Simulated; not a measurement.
**GeNH3+ (quartet): correlated methods under varied settings**

What do other methods and options give for GeNH3+ (quartet) at this geometry, and how long do they take?

Computed with an electronic-structure code, Gaussian basis. Level: the settings change from run to run.

28 further runs of the same task are left out: 15 that didn't finish, 13 set aside as unsound or not needed.

## Step 1: The geometry

The geometry is a PBE0/def2-TZVP stationary point (not a proven minimum) of the parent state, kept for this charge and spin. No spin-orbit coupling is included. The filled d shell of Ge may be among the frozen orbitals whatever the setting's name suggests; the logs give the count.

5 atoms, charge 1, spin multiplicity 4.

Atoms are counted from 1 here; the program's logs count them from 0.

Bond lengths: Ge1–N2 1.894 Å, Ge1–H3 1.537 Å, Ge1–H4 1.537 Å, Ge1–H5 1.537 Å. Angles: N2–Ge1–H3 108.2°, N2–Ge1–H4 108.2°, N2–Ge1–H5 108.2°, H3–Ge1–H4 110.7°, H3–Ge1–H5 110.7°, H4–Ge1–H5 110.7°.

Geometry (Å):

```xyz
5
GeH3N
Ge   -0.2797   -0.0021    0.0009
N     1.6147    0.0123   -0.0051
H    -0.7720    1.4535    0.0039
H    -0.7514   -0.7367    1.2654
H    -0.7593   -0.7341   -1.2622
```

## Step 2: CCSD on ROHF/cc-pVDZ

Input file in.yaml:

```yaml
crystal:
  periodic: [false, false, false]
  atoms:
    - {symbol: Ge, position_ang: [-0.279676, -0.002127, 0.000875]}
    - {symbol: N, position_ang: [1.614684, 0.012278, -0.005052]}
    - {symbol: H, position_ang: [-0.771963, 1.453501, 0.003931]}
    - {symbol: H, position_ang: [-0.751362, -0.736741, 1.265415]}
    - {symbol: H, position_ang: [-0.759290, -0.734117, -1.262204]}
basis:
  gaussian: {orbitals: cc-pVDZ}
total_charge: 1
magnetization: {spin_polarized: false, initial_magnetization: 3}
correlation: {method: ccsd, electrons: valence, diis_vectors: 12}
```

The run is started by

```bash
$ dft run in.yaml --threads 1 --pin off --events-out ev --progress --plain --max-ram 2393MiB
```

The program printed, shortened:

```text
Functional definition: HF
  name "HF"
  cite "Fock, Z. Phys. 61, 126 (1930) doi:10.1007/BF01340294"
  parent pbe
[...]
591 factors; integrals over basis functions are off by at most 8.8e-4 eV
[...]
mean field -57990.62038073 eV, -2131.1159915375 hartree, gradient 1.2e-6 eV, S^2 3.750000; 3 other end points of the search recorded, 0 dependent functions left out
determinant -57990.62038073 eV, -2131.1159915375 hartree, with singles and doubles -57996.76057668 eV, -2131.3416395769 hartree
determinant -57987.26260693 eV, -2130.9925956265 hartree, with singles and doubles -57994.23257729 eV, -2131.2487373127 hartree
10 core orbitals not correlated: weight in the atoms' cores, before any rotation towards them, 1.000 or more for the frozen orbitals, at most 0.000 for the correlated occupied ones
reference -57990.62038073 eV, -2131.1159915375 hartree; 12, 9 occupied and 34, 37 virtual orbitals, 591 factors
second order -4.92650461 eV of doubles, -0.06763968 eV of singles
cycle   1  -6.13979971 eV  change    4.0e-4 eV  update   1.1e-3
[...]
cycle   7  -6.14062417 eV  change    1.4e-5 eV  update   6.8e-6
Total energy: -57996.76100490 eV, -2131.3416553137 hartree
```

It took 4.1 s on 1 thread of Arm Neoverse V2, shared host.

From the report: correlation -6.1406 eV; T1 0.021; largest double amplitude 0.03.

## Step 3: FCI/STO-3G

Edit in.yaml of step 2 so:

```diff
@@ -9,5 +9,7 @@
 basis:
-  gaussian: {orbitals: cc-pVDZ}
+  gaussian: {orbitals: STO-3G}
 total_charge: 1
 magnetization: {spin_polarized: false, initial_magnetization: 3}
-correlation: {method: ccsd, electrons: valence, diis_vectors: 12}
+correlation: {method: fci, electrons: outside_noble_gas}
+accuracy: high
+output: {forces: true}
```

Same command.

The program printed, shortened:

```text
Functional definition: HF
  name "HF"
  cite "Fock, Z. Phys. 61, 126 (1930) doi:10.1007/BF01340294"
  parent pbe
[...]
387 factors; integrals over basis functions are off by at most 3.1e-9 eV
[...]
mean field -57333.37626168 eV, -2106.9627156584 hartree, gradient 1.9e-8 eV, S^2 3.750000; 0 other end points of the search recorded, 0 dependent functions left out
15 core orbitals not correlated, not the lowest: weight in the atoms' cores, before any rotation towards them, 0.948 or more for the frozen orbitals, at most 0.032 for the correlated occupied ones
reference -57333.37626168 eV, -2106.9627156584 hartree; 7, 4 occupied and 4, 7 virtual orbitals, 387 factors
state -57335.13025119 eV, -2107.0271735840 hartree
[...]
Total energy: -57335.13025119 eV, -2107.0271735840 hartree
Atom 0 at    -0.279676    -0.002127     0.000875 Å, force    -4.720762    -0.035888     0.014770 eV/Å
Atom 1 at     1.614684     0.012278    -0.005052 Å, force     1.779438     0.013531    -0.005567 eV/Å
Atom 2 at    -0.771963     1.453501     0.003931 Å, force     0.986066    -0.732481    -0.003853 eV/Å
Atom 3 at    -0.751362    -0.736741     1.265415 Å, force     0.975619     0.378085    -0.643487 eV/Å
Atom 4 at    -0.759290    -0.734117    -1.262204 Å, force     0.979639     0.376754     0.638138 eV/Å
Dipole moment:     0.486359     0.003698    -0.001522 e Å
```

It took 0.87 s on 1 thread of Arm Neoverse V2, shared host.

From the report: 54,692 determinants, symmetry A''.

## Step 4: HF/cc-pVDZ

Edit in.yaml of step 3 so:

```diff
@@ -9,7 +9,6 @@
 basis:
-  gaussian: {orbitals: STO-3G}
+  gaussian: {orbitals: cc-pVDZ}
 total_charge: 1
 magnetization: {spin_polarized: false, initial_magnetization: 3}
-correlation: {method: fci, electrons: outside_noble_gas}
-accuracy: high
-output: {forces: true}
+hamiltonian: {xc: hf}
+output: {orbitals: {seedname: orbitals}}
```

Launched as before.

The program printed:

```text
Functional definition: HF
  name "HF"
  cite "Fock, Z. Phys. 61, 126 (1930) doi:10.1007/BF01340294"
  parent pbe
  exchange = exact_x
  correlation = 0
591 factors; integrals over basis functions are off by at most 8.8e-4 eV
mean field evaluation 1: about -57985.2123 eV, gradient 2.1e1 eV
mean field evaluation 2: about -57985.2155 eV, gradient 2.1e1 eV
mean field evaluation 4: about -57990.2055 eV, gradient 6.5e0 eV
mean field evaluation 8: about -57990.6197 eV, gradient 1.7e-1 eV
mean field evaluation 16: about -57987.0619 eV, gradient 3.9e0 eV
mean field evaluation 32: about -57990.6154 eV, gradient 1.7e-1 eV
mean field -57990.62038073 eV, -2131.1159915375 hartree, gradient 8.1e-6 eV, S^2 3.750000; 0 other end points of the search recorded, 0 dependent functions left out
reference -57990.62038073 eV, -2131.1159915375 hartree; 22, 19 occupied and 34, 37 virtual orbitals, 591 factors
Total energy: -57990.62038073 eV, -2131.1159915375 hartree
```

It took 0.72 s on 1 thread of Arm Neoverse V2, shared host.

## Step 5: MRCISD+Q(relaxed)(9,7)/6-31G

Edit in.yaml of step 4 so:

```diff
@@ -9,6 +9,5 @@
 basis:
-  gaussian: {orbitals: cc-pVDZ}
+  gaussian: {orbitals: 6-31G}
 total_charge: 1
 magnetization: {spin_polarized: false, initial_magnetization: 3}
-hamiltonian: {xc: hf}
-output: {orbitals: {seedname: orbitals}}
+correlation: {method: fic_mrcisd_q_relaxed, electrons: outside_noble_gas, active_space: {window: {electrons: 9, orbitals: 7}, states: [{multiplicity: 4, weights: [1, 1]}]}}
```

The command is unchanged.

The program printed, shortened:

```text
Functional definition: HF
  name "HF"
  cite "Fock, Z. Phys. 61, 126 (1930) doi:10.1007/BF01340294"
  parent pbe
[...]
865 factors; integrals over basis functions are off by at most 7.2e-8 eV
[...]
mean field -57981.52773162 eV, -2130.7818428459 hartree, gradient 1.4e-6 eV, S^2 3.750000; 2 other end points of the search recorded, 0 dependent functions left out
reference -57981.52773162 eV, -2130.7818428459 hartree; 22, 19 occupied and 22, 25 virtual orbitals, 865 factors
state -57981.63502563 eV, -2130.7857858280 hartree
state -57978.34283612 eV, -2130.6648000952 hartree
contracted CI cycle   1: correlation 0.00000000 eV, 0.0000000000 hartree, residual 1.28e1 eV
contracted CI cycle   2: correlation -2.75023645 eV, -0.1010693254 hartree, residual 2.57e0 eV
contracted CI cycle   3: correlation -2.87593231 eV, -0.1056885632 hartree, residual 1.05e0 eV
[...]
contracted CI cycle  11: correlation -3.29357369 eV, -0.1210366007 hartree, residual 3.16e-1 eV
contracted CI cycle  12: correlation -3.29411729 eV, -0.1210565776 hartree, residual 4.00e-2 eV
contracted CI cycle  13: correlation -3.29415102 eV, -0.1210578172 hartree, residual 1.79e-2 eV
contracted CI cycle  14: correlation -3.29415725 eV, -0.1210580462 hartree, residual 7.60e-3 eV
contracted CI cycle  15: correlation -3.29415872 eV, -0.1210581003 hartree, residual 5.17e-3 eV
contracted CI cycle  16: correlation -3.29415947 eV, -0.1210581278 hartree, residual 4.02e-3 eV
contracted CI cycle  17: correlation -3.29415786 eV, -0.1210580685 hartree, residual 9.18e-3 eV
contracted CI cycle  18: correlation -3.29415871 eV, -0.1210580997 hartree, residual 1.90e-3 eV
contracted CI cycle  19: correlation -3.29415879 eV, -0.1210581025 hartree, residual 9.49e-4 eV
state -57978.34283612 eV, -2130.6648000952 hartree; corrected -57981.94609825 eV, -2130.7972175362 hartree
Total energy: -57983.34464240 eV, -2130.8486130858 hartree
```

Run time: 5.5 s. Hardware: 1 thread of Arm Neoverse V2, shared host.

From the report: 135 determinants; active occupations (of the averaged states) 2.00, 1.99, 1.50, 1.45, 1.00, 1.00, 0.07.

## Step 6: BCCD/6-31G

Edit in.yaml of step 5 so:

```diff
@@ -11,3 +11,4 @@
 total_charge: 1
-magnetization: {spin_polarized: false, initial_magnetization: 3}
-correlation: {method: fic_mrcisd_q_relaxed, electrons: outside_noble_gas, active_space: {window: {electrons: 9, orbitals: 7}, states: [{multiplicity: 4, weights: [1, 1]}]}}
+magnetization: {spin_polarized: true, initial_magnetization: 3}
+hamiltonian: {xc: {name: r2SCAN}}
+correlation: {method: bccd, electrons: outside_noble_gas}
```

Launched as before.

The program printed, shortened:

```text
Functional definition: r2SCAN
  name "r2SCAN"
  cite "Furness, Kaplan, Ning, Perdew & Sun, J. Phys. Chem. Lett. 11, 8208 (2020) doi:10.1021/acs.jpclett.0c02405"
  cite "Furness, Kaplan, Ning, Perdew & Sun, J. Phys. Chem. Lett. 11, 9248 (2020) doi:10.1021/acs.jpclett.0c03077"
  parent r2scan
[...]
478 factors; integrals over basis functions are off by at most 4.0e-4 eV
[...]
mean field -58031.58510031 eV, -2132.6214172153 hartree, gradient 2.5e-6 eV, S^2 3.760310; 1 other end points of the search recorded, 0 dependent functions left out
15 core orbitals not correlated: weight in the atoms' cores, before any rotation towards them, 0.991 or more for the frozen orbitals, at most 0.006 for the correlated occupied ones
reference -57980.92373958 eV, -2130.7596465477 hartree; 7, 4 occupied and 22, 25 virtual orbitals, 478 factors
second order -2.65702558 eV of doubles, -0.41601939 eV of singles
cycle   1  -3.40368241 eV  change   -3.4e-1 eV  update   6.3e-2
[...]
cycle  10  -3.63958351 eV  change   -2.0e-6 eV  update   8.3e-6
Total energy: -57984.56332309 eV, -2130.8933987749 hartree
```

It took 4.2 s on 1 thread of Arm Neoverse V2, shared host.

From the report: ⟨S²⟩ of the determinant 3.760 (pure quartet: 3.75); correlation -3.6396 eV; largest double amplitude 0.04.

## Step 7: CCSD on UHF/STO-3G

Edit in.yaml of step 6 so:

```diff
@@ -9,6 +9,6 @@
 basis:
-  gaussian: {orbitals: 6-31G}
+  gaussian: {orbitals: STO-3G}
 total_charge: 1
 magnetization: {spin_polarized: true, initial_magnetization: 3}
-hamiltonian: {xc: {name: r2SCAN}}
-correlation: {method: bccd, electrons: outside_noble_gas}
+correlation: {method: ccsd, electrons: outside_noble_gas, diis_vectors: 2}
+output: {forces: true}
```

Launched as before.

The program printed, shortened:

```text
Functional definition: HF
  name "HF"
  cite "Fock, Z. Phys. 61, 126 (1930) doi:10.1007/BF01340294"
  parent pbe
[...]
285 factors; integrals over basis functions are off by at most 4.1e-5 eV
[...]
mean field -57333.42498277 eV, -2106.9645061255 hartree, gradient 3.7e-6 eV, S^2 3.756256; 0 other end points of the search recorded, 0 dependent functions left out
15 core orbitals not correlated, not the lowest: weight in the atoms' cores, before any rotation towards them, 0.568 or more for the frozen orbitals, at most 0.367 for the correlated occupied ones
reference -57333.42498277 eV, -2106.9645061255 hartree; 7, 4 occupied and 4, 7 virtual orbitals, 285 factors
second order -1.09070238 eV of doubles, -0.00000000 eV of singles
cycle   1  -1.45073638 eV  change   -3.6e-1 eV  update   5.4e-2
[...]
cycle  12  -1.68349300 eV  change   -2.1e-6 eV  update   2.4e-6
[...]
Total energy: -57335.10847577 eV, -2107.0263733521 hartree
Atom 0 at    -0.279676    -0.002127     0.000875 Å, force    -4.759246    -0.036181     0.014890 eV/Å
Atom 1 at     1.614684     0.012278    -0.005052 Å, force     1.791398     0.013621    -0.005605 eV/Å
Atom 2 at    -0.771963     1.453501     0.003931 Å, force     0.995056    -0.751968    -0.003902 eV/Å
Atom 3 at    -0.751362    -0.736741     1.265415 Å, force     0.984333     0.387947    -0.660440 eV/Å
Atom 4 at    -0.759290    -0.734117    -1.262204 Å, force     0.988459     0.386581     0.655056 eV/Å
Dipole moment:     0.488481     0.003714    -0.001528 e Å
```

Wall time 0.39 s (1 thread of Arm Neoverse V2, shared host).

From the report: ⟨S²⟩ of the determinant 3.756 (pure quartet: 3.75); correlation -1.6835 eV; T1 0.009; largest double amplitude 0.06.

## Step 8: BCCD(T) on UHF/STO-3G

Edit in.yaml of step 7 so:

```diff
@@ -12,3 +12,4 @@
 magnetization: {spin_polarized: true, initial_magnetization: 3}
-correlation: {method: ccsd, electrons: outside_noble_gas, diis_vectors: 2}
+correlation: {method: bccd_t, electrons: outside_noble_gas}
+scf: {lower_state_search: full}
 output: {forces: true}
```

The command is unchanged.

The program printed, shortened:

```text
Functional definition: HF
  name "HF"
  cite "Fock, Z. Phys. 61, 126 (1930) doi:10.1007/BF01340294"
  parent pbe
[...]
285 factors; integrals over basis functions are off by at most 4.1e-5 eV
[...]
mean field -57333.42498277 eV, -2106.9645061255 hartree, gradient 3.7e-6 eV, S^2 3.756256; 2 other end points of the search recorded, 0 dependent functions left out
15 core orbitals not correlated, not the lowest: weight in the atoms' cores, before any rotation towards them, 0.568 or more for the frozen orbitals, at most 0.367 for the correlated occupied ones
reference -57333.42498277 eV, -2106.9645061255 hartree; 7, 4 occupied and 4, 7 virtual orbitals, 285 factors
second order -1.09070238 eV of doubles, -0.00000000 eV of singles
cycle   1  -1.45439468 eV  change   -3.6e-1 eV  update   5.4e-2
[...]
cycle  11  -1.68265561 eV  change   -1.5e-6 eV  update   1.4e-6
perturbative correction -0.01764329 eV, -0.0006483790 hartree
[...]
Total energy: -57335.12528167 eV, -2107.0269909577 hartree
Atom 0 at    -0.279676    -0.002127     0.000875 Å, force    -4.728419    -0.035947     0.014794 eV/Å
Atom 1 at     1.614684     0.012278    -0.005052 Å, force     1.775855     0.013503    -0.005556 eV/Å
Atom 2 at    -0.771963     1.453501     0.003931 Å, force     0.989869    -0.739838    -0.003873 eV/Å
Atom 3 at    -0.751362    -0.736741     1.265415 Å, force     0.979318     0.381813    -0.649891 eV/Å
Atom 4 at    -0.759290    -0.734117    -1.262204 Å, force     0.983378     0.380469     0.644527 eV/Å
Dipole moment:     0.486667     0.003701    -0.001523 e Å
```

Run time: 0.6 s. Hardware: 1 thread of Arm Neoverse V2, shared host.

From the report: ⟨S²⟩ of the determinant 3.756 (pure quartet: 3.75); correlation -1.7003 eV; largest double amplitude 0.06.

## Step 9: CASCI(5,7)/STO-3G

Edit in.yaml of step 8 so:

```diff
@@ -11,5 +11,5 @@
 total_charge: 1
-magnetization: {spin_polarized: true, initial_magnetization: 3}
-correlation: {method: bccd_t, electrons: outside_noble_gas}
-scf: {lower_state_search: full}
-output: {forces: true}
+magnetization: {spin_polarized: false, initial_magnetization: 3}
+hamiltonian: {pseudopotentials: {relativity: none}}
+correlation: {active_space: {window: {electrons: 5, orbitals: 7}, fixed_orbitals: true}}
+scf: {lower_state_search: light}
```

Same command.

The program printed:

```text
Functional definition: HF
  name "HF"
  cite "Fock, Z. Phys. 61, 126 (1930) doi:10.1007/BF01340294"
  parent pbe
  exchange = exact_x
  correlation = 0
285 factors; integrals over basis functions are off by at most 4.1e-5 eV
mean field evaluation 1: about -57329.7342 eV, gradient 1.4e1 eV
mean field evaluation 2: about -57329.7472 eV, gradient 1.4e1 eV
mean field evaluation 4: about -57333.2798 eV, gradient 2.7e0 eV
mean field evaluation 8: about -57333.3762 eV, gradient 4.4e-2 eV
mean field -57333.37608653 eV, -2106.9627092219 hartree, gradient 1.3e-6 eV, S^2 3.750000; 0 other end points of the search recorded, 0 dependent functions left out
reference -57333.37608653 eV, -2106.9627092219 hartree; 22, 19 occupied and 4, 7 virtual orbitals, 285 factors
state -57333.67396316 eV, -2106.9736559860 hartree
WARN: the results are in doubt because the space or a class takes a part of the degenerate orbitals at -18.6854 eV
Total energy: -57333.67396316 eV, -2106.9736559860 hartree
In doubt: the space or a class takes a part of the degenerate orbitals at -18.6854 eV
```

Wall time 0.12 s (1 thread of Arm Neoverse V2, shared host).

From the report: 135 determinants; active occupations 1.98, 1.00, 1.00, 1.00, 0.01, 0.00, 0.00. The program marks this result as in doubt; its last lines say why.

## Step 10: CCSD on UHF/cc-pVDZ

Input file in.yaml:

```yaml
crystal:
  periodic: [false, false, false]
  atoms:
    - {symbol: Ge, position_ang: [-0.279676, -0.002127, 0.000875]}
    - {symbol: N, position_ang: [1.614684, 0.012278, -0.005052]}
    - {symbol: H, position_ang: [-0.771963, 1.453501, 0.003931]}
    - {symbol: H, position_ang: [-0.751362, -0.736741, 1.265415]}
    - {symbol: H, position_ang: [-0.759290, -0.734117, -1.262204]}
basis:
  gaussian: {orbitals: cc-pVDZ}
total_charge: 1
magnetization: {spin_polarized: true, initial_magnetization: 3}
correlation: {method: ccsd, electrons: valence}
output: {forces: true}
```

Launched as before.

The program printed, shortened:

```text
Functional definition: HF
  name "HF"
  cite "Fock, Z. Phys. 61, 126 (1930) doi:10.1007/BF01340294"
  parent pbe
[...]
591 factors; integrals over basis functions are off by at most 8.8e-4 eV
[...]
mean field -57990.73700661 eV, -2131.1202774595 hartree, gradient 1.7e-6 eV, S^2 3.762924; 4 other end points of the search recorded, 0 dependent functions left out
determinant -57990.73700661 eV, -2131.1202774595 hartree, with singles and doubles -57996.76294146 eV, -2131.3417264806 hartree
determinant -57987.80570336 eV, -2131.0125540520 hartree, with singles and doubles -57994.24193362 eV, -2131.2490811515 hartree
determinant -57987.75481793 eV, -2131.0106840470 hartree, with singles and doubles -57994.22331706 eV, -2131.2483970053 hartree
10 core orbitals not correlated: weight in the atoms' cores, before any rotation towards them, 1.000 or more for the frozen orbitals, at most 0.000 for the correlated occupied ones
reference -57990.73700661 eV, -2131.1202774595 hartree; 12, 9 occupied and 34, 37 virtual orbitals, 591 factors
second order -4.91306304 eV of doubles, -0.00000000 eV of singles
cycle   1  -6.02545878 eV  change    4.8e-4 eV  update   1.1e-3
[...]
cycle   8  -6.02618235 eV  change    3.1e-6 eV  update   1.5e-6
[...]
Total energy: -57996.76318896 eV, -2131.3417355762 hartree
Atom 0 at    -0.279676    -0.002127     0.000875 Å, force    -4.917911    -0.037387     0.015387 eV/Å
Atom 1 at     1.614684     0.012278    -0.005052 Å, force     2.749290     0.020906    -0.008602 eV/Å
Atom 2 at    -0.771963     1.453501     0.003931 Å, force     0.722009     0.119438    -0.002141 eV/Å
Atom 3 at    -0.751362    -0.736741     1.265415 Å, force     0.723616    -0.051581     0.096363 eV/Å
Atom 4 at    -0.759290    -0.734117    -1.262204 Å, force     0.722997    -0.051376    -0.101008 eV/Å
Dipole moment:     0.329925     0.002509    -0.001032 e Å
```

It took 9 s on 1 thread of Arm Neoverse V2, shared host.

From the report: ⟨S²⟩ of the determinant 3.763 (pure quartet: 3.75); correlation -6.0262 eV; T1 0.016; largest double amplitude 0.03.

## Step 11: All runs side by side

Where basis and cores are those of an earlier UCCSDT(Q)/cc-pVDZ run (-57996.3647 eV), and the state is the same kind, the miss against it is given. † marks a result that the program doubts.

| level | correlated | functions | energy (eV) | from UCCSDT(Q) (meV) | time |
| --- | --- | --- | --- | --- | --- |
| CCSD on ROHF/cc-pVDZ | valence | 56 | -57996.7610 |  | 4.1 s |
| FCI/STO-3G | outside noble gas | 26 | -57335.1303 |  | 0.87 s |
| HF/cc-pVDZ |  | 56 | -57990.6204 | 5744.3 | 0.72 s |
| MRCISD+Q(relaxed)(9,7)/6-31G (mean of several states) | outside noble gas | 44 | -57983.3446 |  | 5.5 s |
| BCCD/6-31G (on r2SCAN orbitals) | outside noble gas | 44 | -57984.5633 |  | 4.2 s |
| CCSD on UHF/STO-3G | outside noble gas | 26 | -57335.1085 |  | 0.39 s |
| BCCD(T) on UHF/STO-3G | outside noble gas | 26 | -57335.1253 |  | 0.6 s |
| CASCI(5,7)/STO-3G † |  | 26 | -57333.6740 |  | 0.12 s |
| CCSD on UHF/cc-pVDZ | valence | 56 | -57996.7632 |  | 9 s |

## Step 12: Outcome

| quantity | value |
| --- | --- |
| runs | 9 |
| quickest | CASCI(5,7)/STO-3G †, 0.12 s |
| slowest | CCSD on UHF/cc-pVDZ, 9 s |

Total energies in different bases, with other cores or another treatment of relativity can't be set against each other. CCSD on UHF/cc-pVDZ took 75 times as long as CASCI(5,7)/STO-3G †; the jobs differ in more than the method. Hartree-Fock, CASSCF and CASCI lack dynamic correlation by design.
